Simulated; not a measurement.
# Si: a point defect seen from the nuclei (Hf on a Si site), part 2 of 3

How do the nuclei near a point defect see it? The defect is Hf on a Si site in Si (cell charge 0), first unrelaxed. The cell is a supercell built from a COD entry (the entry's cell lengths or inner coordinates differ somewhat from later room-temperature determinations). Planned: a single point, then a relaxation, then a check of shift.

DFT, PBE, plane-wave PAW, default files, scalar-relativistic, as far as a step names no other. Earlier steps stand in the parts before.

**3. Ions relaxed**

The COD entry's cell or inner coordinates are ideal or old and differ from later refinements, so a difference from it is no clean test against experiment.

Changes to input.yaml since step 2:

```diff
@@ -72 +72,4 @@
   efg: { quadrupole_moments_barn: { Hf: 3.365 }, contact_densities: true }
+relax:
+  f_tol: 0.03
+  max_steps: 40
```

Run with:

```console
> dft run input.yaml --threads 1 --pin off --max-ram 3072MiB --backend cpu --events-out ev --progress --plain --runs-dir out
```

What it wrote:

```text
Warning: output.stress: scf.convergence.dr2_threshold = 1e-7 eV (the SCF's general default) is looser than the 5.4e-9 eV advised for a printed stress (1e-10 eV for each atom of the cell: 54). What an SCF threshold leaves in a stress goes as its square root, and in the free energy as the threshold itself, and one threshold admits the most on a small cell: of the crystals measured, under no hybrid functional and no lock of the moments, on runs that ended without the residual-converged pass, on stresses that held no estimate of that error, the worst erred by over 100 MPa in a component at 1e-7 eV an atom and by under 5 at 1e-10. Every solve of this run answers to scf.convergence.dr2_threshold, and the tensor of one is reported: a single SCF on the reported geometry and on this run's grids (its basis.xc_grid and basis.ecutrho_ratio typed), with scf.convergence.dr2_threshold at 5.4e-9 eV or tighter, prints it and tightens no other solve. Else set scf.convergence.dr2_threshold to 5.4e-9 eV or tighter. The threshold is an SCF's pass mark: one that does not reach it within its budget of iterations ends unconverged, or closes short of it on a stop that the run arms, and scf.convergence.dr2_threshold's page says what that costs each kind of run
Warning: RAYON_NUM_THREADS=1 ignored (pool sized by the plan → 1); use --threads N
Hf: output.efg is read without spin–orbit coupling, which moves field gradients at and beside such atoms by some per cent and up to a factor of two; PAW files take it under magnetization.noncollinear and magnetization.spin_orbit
Engine: dft, x86_64-unknown-linux-gnu
Pseudopotentials: kind: paw
Pseudopotential: Hf, paw, valence charge 26, recommended cutoff 420 eV (normal), Hf.paw
Pseudopotential: Si, paw, valence charge 4, recommended cutoff 420 eV (normal), Si.paw
Functional definition: PBE
  parameter kappa = 0.804
  parameter beta = 0.06672455060314922
  exchange = pbe_x(kappa = kappa, mu = beta*pi^2/3)
  correlation = pbe_c(beta = beta)
Crystal: 54 atoms, lattice volume = 1078.977 Å³
Basis set: ecut = 420 eV, 21187 PW (Γ), exchange–correlation on 160×160×160 points (8 copies of the dense FFT grid, shifted against one another)
Bands: 173, of which v1, the nominal top of the filled ones, is band 119 counted from 1 (118 counted from 0)
Symmetry: 24 space group operations
Space group: F-43m (ITA 216), of the structure as read, at distance tolerance 1.0e-4 Å
k-points: 3 of 8
Non-local potential: Hf, projectors of the file, l = 0: 3, l = 1: 2, l = 2: 2, l = 3: 3
Non-local potential: Si, projectors of the file, l = 0: 2, l = 1: 2, l = 2: 2
PAW form: soft (Blöchl's): semilocal exchange-correlation on the pseudo side does not see the compensation charge
PAW one-centre angular grid: Hf, 590 points (default); XC on 64 Gauss nodes
PAW one-centre angular grid: Si, 110 points (default); XC on 64 Gauss nodes
Initial density: superposition of atomic densities (neutral atoms: chi_scale 0, normalization atom), corrected by the library's trained network
Initial wavefunctions: pseudopotential atomic-orbital guess
Functional: x = pbe(κ = 0.804, μ = 0.2195149727645171), c = pbe(β = 0.06672455060314922)
SCF iter   1: F=—  HF=-49414.464314 eV  |F-HF|=—  |Δ(HF+E_count)|=         —  Δρ=3.24e-3  dr2=3.75e-1  ethr=1.77e-3  ⟨swp⟩=6.0  Hψ=2348  notcnv=0  defer=62
preconditioner: auto → Resta (q_TF=auto, 2.121 Å⁻¹)  ε∞=5.5  [insulator: Δε(μ)=0.510 eV  Ē_g=8.102 eV  σ=0.010 eV  W_gap=1.00  n_scr=168 (ndim 8)  ℏωp=17.1 eV  f_vac=0.000  D(μ)=0.00/eV (n_scr^D=0)  ε∞_Penn≈5.5]
SCF iter   2: F=—  HF=-49414.416214 eV  |F-HF|=—  |Δ(HF+E_count)|=   4.81e-2  Δρ=1.91e-3  dr2=4.69e-2  ethr=1.57e-4  ⟨swp⟩=2.7  Hψ=685  notcnv=0  defer=137
SCF iter   3: F=—  HF=-49414.411618 eV  |F-HF|=—  |Δ(HF+E_count)|=   4.60e-3  Δρ=7.84e-4  dr2=1.30e-2  ethr=1.97e-5  ⟨swp⟩=2.7  Hψ=760  notcnv=0  defer=143
SCF iter   4: F=—  HF=-49414.410824 eV  |F-HF|=—  |Δ(HF+E_count)|=   7.94e-4  Δρ=3.21e-4  dr2=1.50e-3  ethr=5.45e-6  ⟨swp⟩=2.7  Hψ=758  notcnv=0  defer=143
SCF iter   5: F=—  HF=-49414.410345 eV  |F-HF|=—  |Δ(HF+E_count)|=   4.79e-4  Δρ=1.12e-4  dr2=1.62e-4  ethr=6.30e-7  ⟨swp⟩=2.0  Hψ=839  notcnv=0  defer=143
SCF iter   6: F=-49414.410435 eV  HF=-49414.410426 eV  |F-HF|=9.03e-6  |Δ(HF+E_count)|=   8.07e-5  Δρ=3.37e-5  dr2=1.37e-5  ethr=9.45e-9  ⟨swp⟩=3.0  Hψ=1608  notcnv=0
SCF 1 converged in 6 iterations: F = -49414.410435 eV  dr2 = 1.37e-5
relax step   1: F+E_penalty+E_count = -49414.41043488 eV  Δ(F+E_penalty+E_count) = +0.000e0 eV  max|allowed force component| = 2.050e0 eV/Å  Δτ_max = 0.0000 Å  (6 SCF iters, dr2 threshold 2.25e-5 eV, accepted)
Initial density: handed on by an earlier stage of this run
Initial wavefunctions: those handed on with the density
iter 1 solved again at ethr=9.09e-4 eV; its pass at ethr=3.10e-3 eV (dr2=2.16e0 eV) is discarded
SCF iter   1: F=—  HF=-49416.168247 eV  |F-HF|=—  |Δ(HF+E_count)|=         —  Δρ=7.46e-3  dr2=2.18e0  ethr=9.09e-4  ⟨swp⟩=1.0  Hψ=2005  notcnv=0  defer=90
preconditioner: auto → Resta (q_TF=auto, 2.121 Å⁻¹)  ε∞=5.5  [insulator: Δε(μ)=0.577 eV  Ē_g=8.114 eV  σ=0.010 eV  W_gap=1.00  n_scr=168 (ndim 8)  ℏωp=17.1 eV  f_vac=0.000  D(μ)=0.00/eV (n_scr^D=0)  ε∞_Penn≈5.5]
SCF iter   2: F=—  HF=-49415.805219 eV  |F-HF|=—  |Δ(HF+E_count)|=   3.63e-1  Δρ=2.32e-3  dr2=5.42e-2  ethr=9.09e-4  ⟨swp⟩=3.7  Hψ=998  notcnv=0  defer=110
SCF iter   3: F=—  HF=-49415.792581 eV  |F-HF|=—  |Δ(HF+E_count)|=   1.26e-2  Δρ=1.28e-3  dr2=1.54e-2  ethr=2.28e-5  ⟨swp⟩=2.3  Hψ=886  notcnv=0  defer=139
SCF iter   4: F=—  HF=-49415.789135 eV  |F-HF|=—  |Δ(HF+E_count)|=   3.45e-3  Δρ=7.01e-4  dr2=4.72e-3  ethr=6.46e-6  ⟨swp⟩=2.7  Hψ=815  notcnv=0  defer=139
SCF iter   5: F=—  HF=-49415.788853 eV  |F-HF|=—  |Δ(HF+E_count)|=   2.82e-4  Δρ=1.75e-4  dr2=3.36e-4  ethr=1.98e-6  ⟨swp⟩=2.0  Hψ=731  notcnv=0  defer=139
SCF iter   6: F=-49415.788876 eV  HF=-49415.788871 eV  |F-HF|=4.78e-6  |Δ(HF+E_count)|=   1.77e-5  Δρ=3.24e-5  dr2=1.97e-5  ethr=4.20e-8  ⟨swp⟩=2.0  Hψ=1657  notcnv=0
SCF 2 converged in 6 iterations: F = -49415.788876 eV  dr2 = 1.97e-5
relax step   2: F+E_penalty+E_count = -49415.78887592 eV  Δ(F+E_penalty+E_count) = -1.378e0 eV  max|allowed force component| = 1.961e-1 eV/Å  Δτ_max = 0.1961 Å  (6 SCF iters, dr2 threshold 1.00e-4 eV, accepted)
SCF iter   1: F=—  HF=-49415.821576 eV  |F-HF|=—  |Δ(HF+E_count)|=         —  Δρ=9.68e-4  dr2=3.41e-2  ethr=1.81e-4  ⟨swp⟩=3.7  Hψ=888  notcnv=0  defer=139
preconditioner: auto → Resta (q_TF=auto, 2.121 Å⁻¹)  ε∞=5.4  [insulator: Δε(μ)=0.616 eV  Ē_g=8.149 eV  σ=0.010 eV  W_gap=1.00  n_scr=168 (ndim 8)  ℏωp=17.1 eV  f_vac=0.000  D(μ)=0.00/eV (n_scr^D=0)  ε∞_Penn≈5.4]
SCF iter   2: F=—  HF=-49415.816284 eV  |F-HF|=—  |Δ(HF+E_count)|=   5.29e-3  Δρ=3.69e-4  dr2=1.47e-3  ethr=1.43e-5  ⟨swp⟩=3.0  Hψ=763  notcnv=0  defer=139
SCF iter   3: F=—  HF=-49415.816301 eV  |F-HF|=—  |Δ(HF+E_count)|=   1.67e-5  Δρ=1.94e-4  dr2=3.68e-4  ethr=6.18e-7  ⟨swp⟩=2.0  Hψ=741  notcnv=0  defer=139
SCF iter   4: F=—  HF=-49415.816253 eV  |F-HF|=—  |Δ(HF+E_count)|=   4.84e-5  Δρ=8.48e-5  dr2=6.85e-5  ethr=1.54e-7  ⟨swp⟩=2.0  Hψ=737  notcnv=0  defer=139
SCF iter   5: F=—  HF=-49415.816243 eV  |F-HF|=—  |Δ(HF+E_count)|=   9.30e-6  Δρ=1.75e-5  dr2=5.11e-6  ethr=2.88e-8  ⟨swp⟩=2.0  Hψ=737  notcnv=0  defer=139
SCF iter   6: F=-49415.816244 eV  HF=-49415.816244 eV  |F-HF|=1.20e-7  |Δ(HF+E_count)|=   3.78e-7  Δρ=4.17e-6  dr2=2.49e-7  ethr=1.01e-9  ⟨swp⟩=4.0  Hψ=1377  notcnv=0
SCF 3 converged in 6 iterations: F = -49415.816244 eV  dr2 = 2.49e-7
relax step   3: F+E_penalty+E_count = -49415.81624371 eV  Δ(F+E_penalty+E_count) = -2.737e-2 eV  max|allowed force component| = 4.196e-2 eV/Å  Δτ_max = 0.0175 Å  (6 SCF iters, dr2 threshold 2.40e-6 eV, accepted)
SCF iter   1: F=—  HF=-49415.817095 eV  |F-HF|=—  |Δ(HF+E_count)|=         —  Δρ=1.67e-4  dr2=3.37e-4  ethr=1.15e-5  ⟨swp⟩=3.0  Hψ=801  notcnv=0  defer=139
preconditioner: auto → Resta (q_TF=auto, 2.121 Å⁻¹)  ε∞=5.4  [insulator: Δε(μ)=0.597 eV  Ē_g=8.154 eV  σ=0.010 eV  W_gap=1.00  n_scr=168 (ndim 8)  ℏωp=17.1 eV  f_vac=0.000  D(μ)=0.00/eV (n_scr^D=0)  ε∞_Penn≈5.4]
SCF iter   2: F=—  HF=-49415.817138 eV  |F-HF|=—  |Δ(HF+E_count)|=   4.37e-5  Δρ=9.70e-5  dr2=8.88e-5  ethr=1.41e-7  ⟨swp⟩=2.7  Hψ=797  notcnv=0  defer=139
SCF iter   3: F=—  HF=-49415.817358 eV  |F-HF|=—  |Δ(HF+E_count)|=   2.19e-4  Δρ=2.48e-5  dr2=2.32e-5  ethr=3.73e-8  ⟨swp⟩=2.0  Hψ=734  notcnv=0  defer=139
SCF iter   4: F=—  HF=-49415.817353 eV  |F-HF|=—  |Δ(HF+E_count)|=   4.71e-6  Δρ=8.58e-6  dr2=1.38e-6  ethr=9.73e-9  ⟨swp⟩=2.0  Hψ=737  notcnv=0  defer=139
SCF iter   5: F=—  HF=-49415.817353 eV  |F-HF|=—  |Δ(HF+E_count)|=   3.64e-7  Δρ=3.14e-6  dr2=1.55e-7  ethr=5.80e-10  ⟨swp⟩=2.0  Hψ=737  notcnv=0  defer=139
SCF iter   6: F=-49415.817353 eV  HF=-49415.817353 eV  |F-HF|=8.41e-9  |Δ(HF+E_count)|=   5.81e-8  Δρ=1.26e-6  dr2=3.02e-8  ethr=4.20e-11  ⟨swp⟩=4.0  Hψ=1343  notcnv=0
SCF 4 converged in 6 iterations: F = -49415.817353 eV  dr2 = 3.02e-8
relax step   4: F+E_penalty+E_count = -49415.81735272 eV  Δ(F+E_penalty+E_count) = -1.109e-3 eV  max|allowed force component| = 3.127e-3 eV/Å  Δτ_max = 0.0042 Å  (6 SCF iters, accepted)
NSCF: frozen V_eff on 3 k-points
the band table was solved once a step of the walk had ended and its energy, with any forces and stress, was formed, with the checks that follow a solve (2839 applications of the Hamiltonian). They found nothing against the state; the energy, forces and stress were not computed again (output.eigenvalues in the input reference)
SCF converged after 6 iterations
Free energy (F): -49415.817353 eV
Harris-Foulkes:  -49415.817353 eV  (|F-HF|=8.41e-9)
Internal energy: -49415.817353 eV  (E = F + TS)
E sigma→0 (E₀):  -49415.817353 eV
Fermi energy:    6.741582 eV
--- Per-component energies (eV) ---
[... 14 lines left out ...]
--- Forces (eV/Å), atoms counted from 1 ---
  atom   1  Hf    -0.00000000     0.00000000     0.00000000
  atom   2  Si     0.00031681     0.00031681    -0.00031479
  atom   3  Si    -0.00031681    -0.00031681    -0.00031479
  atom   4  Si     0.00031681    -0.00031479     0.00031681
  atom   5  Si    -0.00176207     0.00176207     0.00176207
  atom   6  Si     0.00031479    -0.00031681     0.00031681
[... 48 lines left out ...]
  max |Σ_I F_I| component: 2.37e-16 eV/Å
--- Stress (GPa, compression-positive) ---
        3.527855      -0.000000      -0.000000
       -0.000000       3.527855       0.000000
       -0.000000       0.000000       3.527855
  P = ⅓ Tr σ = 3.5279 GPa (35.279 kbar)
--- PAW observables at the nuclei: V_zz in 10²¹ V/m², potentials from the cell's mean, atoms counted from 1 ---
  atom   1  Hf V_zz =    +0.000000   η = 0.0000   by run symmetry: forbidden   C_q = +0.0000 MHz
            electrostatic potential = -14171.105132 V   contact ρ = 7528711.116253 e/Å³
  atom   2  Si V_zz =    +0.561769   η = 0.5999   by run symmetry: allowed
            electrostatic potential = -1358.842313 V   contact ρ = 12810.530761 e/Å³
  atom   3  Si V_zz =    +0.561769   η = 0.5999   by run symmetry: allowed
            electrostatic potential = -1358.842313 V   contact ρ = 12810.530761 e/Å³
  atom   4  Si V_zz =    +0.561769   η = 0.5999   by run symmetry: allowed
            electrostatic potential = -1358.842313 V   contact ρ = 12810.530761 e/Å³
  atom   5  Si V_zz =    +0.040026   η = 0.0000   by run symmetry: allowed
            electrostatic potential = -1358.802314 V   contact ρ = 12810.470081 e/Å³
  atom   6  Si V_zz =    +0.561769   η = 0.5999   by run symmetry: allowed
            electrostatic potential = -1358.842313 V   contact ρ = 12810.530761 e/Å³
  atom   7  Si V_zz =    +0.561769   η = 0.5999   by run symmetry: allowed
            electrostatic potential = -1358.842313 V   contact ρ = 12810.530761 e/Å³
  atom   8  Si V_zz =    +0.561769   η = 0.5999   by run symmetry: allowed
            electrostatic potential = -1358.842313 V   contact ρ = 12810.530761 e/Å³
  atom   9  Si V_zz =    -0.051052   η = 0.0000   by run symmetry: allowed
            electrostatic potential = -1358.797531 V   contact ρ = 12810.529363 e/Å³
  atom  10  Si V_zz =    +0.561769   η = 0.5999   by run symmetry: allowed
            electrostatic potential = -1358.842313 V   contact ρ = 12810.530761 e/Å³
  atom  11  Si V_zz =    +0.040026   η = 0.0000   by run symmetry: allowed
            electrostatic potential = -1358.802314 V   contact ρ = 12810.470081 e/Å³
  atom  12  Si V_zz =    +0.561769   η = 0.5999   by run symmetry: allowed
            electrostatic potential = -1358.842313 V   contact ρ = 12810.530761 e/Å³
  atom  13  Si V_zz =    +0.040026   η = 0.0000   by run symmetry: allowed
            electrostatic potential = -1358.802314 V   contact ρ = 12810.470081 e/Å³
  atom  14  Si V_zz =    +0.040026   η = 0.0000   by run symmetry: allowed
            electrostatic potential = -1358.802314 V   contact ρ = 12810.470081 e/Å³
  atom  15  Si V_zz =    -0.031263   η = 0.4767   by run symmetry: allowed
            electrostatic potential = -1358.798378 V   contact ρ = 12810.456178 e/Å³
  atom  16  Si V_zz =    +0.561769   η = 0.5999   by run symmetry: allowed
            electrostatic potential = -1358.842313 V   contact ρ = 12810.530761 e/Å³
  atom  17  Si V_zz =    -0.031263   η = 0.4767   by run symmetry: allowed
            electrostatic potential = -1358.798378 V   contact ρ = 12810.456178 e/Å³
  atom  18  Si V_zz =    -0.031263   η = 0.4767   by run symmetry: allowed
            electrostatic potential = -1358.798378 V   contact ρ = 12810.456178 e/Å³
  atom  19  Si V_zz =    +0.561769   η = 0.5999   by run symmetry: allowed
            electrostatic potential = -1358.842313 V   contact ρ = 12810.530761 e/Å³
  atom  20  Si V_zz =    +0.561769   η = 0.5999   by run symmetry: allowed
            electrostatic potential = -1358.842313 V   contact ρ = 12810.530761 e/Å³
  atom  21  Si V_zz =    -0.051052   η = 0.0000   by run symmetry: allowed
            electrostatic potential = -1358.797531 V   contact ρ = 12810.529363 e/Å³
  atom  22  Si V_zz =    +0.561769   η = 0.5999   by run symmetry: allowed
            electrostatic potential = -1358.842313 V   contact ρ = 12810.530761 e/Å³
  atom  23  Si V_zz =    -0.031263   η = 0.4767   by run symmetry: allowed
            electrostatic potential = -1358.798378 V   contact ρ = 12810.456178 e/Å³
  atom  24  Si V_zz =    -0.031263   η = 0.4767   by run symmetry: allowed
            electrostatic potential = -1358.798378 V   contact ρ = 12810.456178 e/Å³
  atom  25  Si V_zz =    -0.051052   η = 0.0000   by run symmetry: allowed
            electrostatic potential = -1358.797531 V   contact ρ = 12810.529363 e/Å³
  atom  26  Si V_zz =    -0.031263   η = 0.4767   by run symmetry: allowed
            electrostatic potential = -1358.798378 V   contact ρ = 12810.456178 e/Å³
  atom  27  Si V_zz =    -0.051052   η = 0.0000   by run symmetry: allowed
            electrostatic potential = -1358.797531 V   contact ρ = 12810.529363 e/Å³
  atom  28  Si V_zz =    -4.153619   η = 0.0000   by run symmetry: allowed
            electrostatic potential = -1359.741577 V   contact ρ = 12810.598572 e/Å³
  atom  29  Si V_zz =    -4.153619   η = 0.0000   by run symmetry: allowed
            electrostatic potential = -1359.741577 V   contact ρ = 12810.598572 e/Å³
  atom  30  Si V_zz =    -0.384367   η = 0.3430   by run symmetry: allowed
            electrostatic potential = -1358.873409 V   contact ρ = 12810.762749 e/Å³
  atom  31  Si V_zz =    -4.153619   η = 0.0000   by run symmetry: allowed
            electrostatic potential = -1359.741577 V   contact ρ = 12810.598572 e/Å³
  atom  32  Si V_zz =    -0.133646   η = 0.7598   by run symmetry: allowed
            electrostatic potential = -1358.803598 V   contact ρ = 12810.517175 e/Å³
  atom  33  Si V_zz =    -0.133646   η = 0.7598   by run symmetry: allowed
            electrostatic potential = -1358.803598 V   contact ρ = 12810.517175 e/Å³
  atom  34  Si V_zz =    -0.384367   η = 0.3430   by run symmetry: allowed
            electrostatic potential = -1358.873409 V   contact ρ = 12810.762749 e/Å³
  atom  35  Si V_zz =    -0.133646   η = 0.7598   by run symmetry: allowed
            electrostatic potential = -1358.803598 V   contact ρ = 12810.517175 e/Å³
  atom  36  Si V_zz =    -0.384367   η = 0.3430   by run symmetry: allowed
            electrostatic potential = -1358.873409 V   contact ρ = 12810.762749 e/Å³
  atom  37  Si V_zz =    -4.153619   η = 0.0000   by run symmetry: allowed
            electrostatic potential = -1359.741577 V   contact ρ = 12810.598572 e/Å³
  atom  38  Si V_zz =    -0.133646   η = 0.7598   by run symmetry: allowed
            electrostatic potential = -1358.803598 V   contact ρ = 12810.517175 e/Å³
  atom  39  Si V_zz =    -0.133646   η = 0.7598   by run symmetry: allowed
            electrostatic potential = -1358.803598 V   contact ρ = 12810.517175 e/Å³
  atom  40  Si V_zz =    -0.133646   η = 0.7598   by run symmetry: allowed
            electrostatic potential = -1358.803598 V   contact ρ = 12810.517175 e/Å³
  atom  41  Si V_zz =    -0.000000   η = 0.0000   by run symmetry: forbidden
            electrostatic potential = -1358.784536 V   contact ρ = 12810.508507 e/Å³
  atom  42  Si V_zz =    -0.133646   η = 0.7598   by run symmetry: allowed
            electrostatic potential = -1358.803598 V   contact ρ = 12810.517175 e/Å³
  atom  43  Si V_zz =    -0.133646   η = 0.7598   by run symmetry: allowed
            electrostatic potential = -1358.803598 V   contact ρ = 12810.517175 e/Å³
  atom  44  Si V_zz =    -0.133646   η = 0.7598   by run symmetry: allowed
            electrostatic potential = -1358.803598 V   contact ρ = 12810.517175 e/Å³
  atom  45  Si V_zz =    -0.092569   η = 0.0000   by run symmetry: allowed
            electrostatic potential = -1358.809203 V   contact ρ = 12810.467057 e/Å³
  atom  46  Si V_zz =    -0.384367   η = 0.3430   by run symmetry: allowed
            electrostatic potential = -1358.873409 V   contact ρ = 12810.762749 e/Å³
  atom  47  Si V_zz =    -0.133646   η = 0.7598   by run symmetry: allowed
            electrostatic potential = -1358.803598 V   contact ρ = 12810.517175 e/Å³
  atom  48  Si V_zz =    -0.384367   η = 0.3430   by run symmetry: allowed
            electrostatic potential = -1358.873409 V   contact ρ = 12810.762749 e/Å³
  atom  49  Si V_zz =    -0.133646   η = 0.7598   by run symmetry: allowed
            electrostatic potential = -1358.803598 V   contact ρ = 12810.517175 e/Å³
  atom  50  Si V_zz =    -0.133646   η = 0.7598   by run symmetry: allowed
            electrostatic potential = -1358.803598 V   contact ρ = 12810.517175 e/Å³
  atom  51  Si V_zz =    -0.092569   η = 0.0000   by run symmetry: allowed
            electrostatic potential = -1358.809203 V   contact ρ = 12810.467057 e/Å³
  atom  52  Si V_zz =    -0.384367   η = 0.3430   by run symmetry: allowed
            electrostatic potential = -1358.873409 V   contact ρ = 12810.762749 e/Å³
  atom  53  Si V_zz =    -0.092569   η = 0.0000   by run symmetry: allowed
            electrostatic potential = -1358.809203 V   contact ρ = 12810.467057 e/Å³
  atom  54  Si V_zz =    -0.092569   η = 0.0000   by run symmetry: allowed
            electrostatic potential = -1358.809203 V   contact ρ = 12810.467057 e/Å³
--- Band table (eV) ---
[... 3 lines left out ...]
--- Relaxed structure (4 steps of the walk, 4 accepted, 0 SCFs on fresh bases) ---
  F+E_penalty+E_count = -49415.81735272 eV   max|allowed force component| = 3.127e-3 eV/Å
  atoms:
[... 54 lines left out ...]
--- Löwdin populations: 54 sites ---
  site symbol       q [e]
[... 54 lines left out ...]
  spilling = 0.008581 (of n_electrons = 238.000000)
```

Run time: 2.8 min. Hardware: 1 thread of AMD EPYC 7R43 (Zen 3), shared host; peak memory 1.9 GiB.

Relaxation path:

```csv
step,energy change (eV),largest force component (eV/Å)
1,0.0000,2.050
2,-1.3784,0.196
3,-1.4058,0.042
4,-1.4069,0.003
```

Atom 28 and its like (Si) moved farthest, 0.213 Å; the mean move was 0.026 Å.

State: gap on the mesh 0.60 eV, largest force 0.003 eV/Å, pressure 3.5 GPa.

Beside the values of step 2 (V_zz in 10²¹ V/m²):

```csv
site,atoms,"V_zz, PBE","V_zz, PBE relaxed","η, PBE","η, PBE relaxed"
Hf,1,0.00,0.00,–,–
Si28,"28, 29, 31, …",-5.50,-4.15,0.00,0.00
Si2,"2, 3, 4, …",0.94,0.56,0.06,0.60
Si32,"32, 33, 35, …",0.11,-0.13,0.46,0.76
Si15,"15, 17, 18, …",0.009,-0.031,0.51,0.48
Si30,"30, 34, 36, …",0.54,-0.38,0.40,0.34
Si5,"5, 11, 13, …",-0.018,0.040,0.00,0.00
Si9,"9, 21, 25, …",-0.024,-0.051,0.00,0.00
Si45,"45, 51, 53, …",-0.021,-0.093,0.00,0.00
Si41,41,0.00,0.00,–,–
```

The printed gradients, by site:

```csv
site,atoms,distance from the defect (Å),V_zz (10²¹ V/m²),η,C_Q (MHz)
Hf,1,0.00,0.00,–,0 (¹⁷⁷Hf)
Si28,"28, 29, 31, 37",2.56,-4.15,0.00,–
Si2,"2, 3, 4, 6, …",3.87,0.56,0.60,–
Si32,"32, 33, 35, 38, …",4.50,-0.13,0.76,–
Si15,"15, 17, 18, 23, …",5.43,-0.031,0.48,–
Si30,"30, 34, 36, 46, …",5.91,-0.38,0.34,–
Si9,"9, 21, 25, 27",6.65,-0.051,0.00,–
Si5,"5, 11, 13, 14",6.65,0.040,0.00,–
Si45,"45, 51, 53, 54",7.05,-0.093,0.00,–
Si41,41,7.05,0.00,–,–
```

Direction of the V_zz axis (Cartesian unit vector):

```csv
site,atom,x,y,z
Si2,2,0.66,0.66,0.36
Si5,5,-0.58,0.58,0.58
Si9,9,-0.58,0.58,0.58
Si15,15,0.71,-0.71,0.00
Si28,28,0.58,0.58,0.58
Si30,30,0.00,0.00,1.00
Si32,32,-0.50,0.61,0.61
Si45,45,0.58,-0.58,-0.58
```

The sizes of the gradients above 0.15 moved by 29 % in the median, 40 % at the site that moves most (small gradients counted from 0.15; Si2, 0.94 to 0.56), with a change of sign at Si30.

(Part 2 of 3 ends here.)
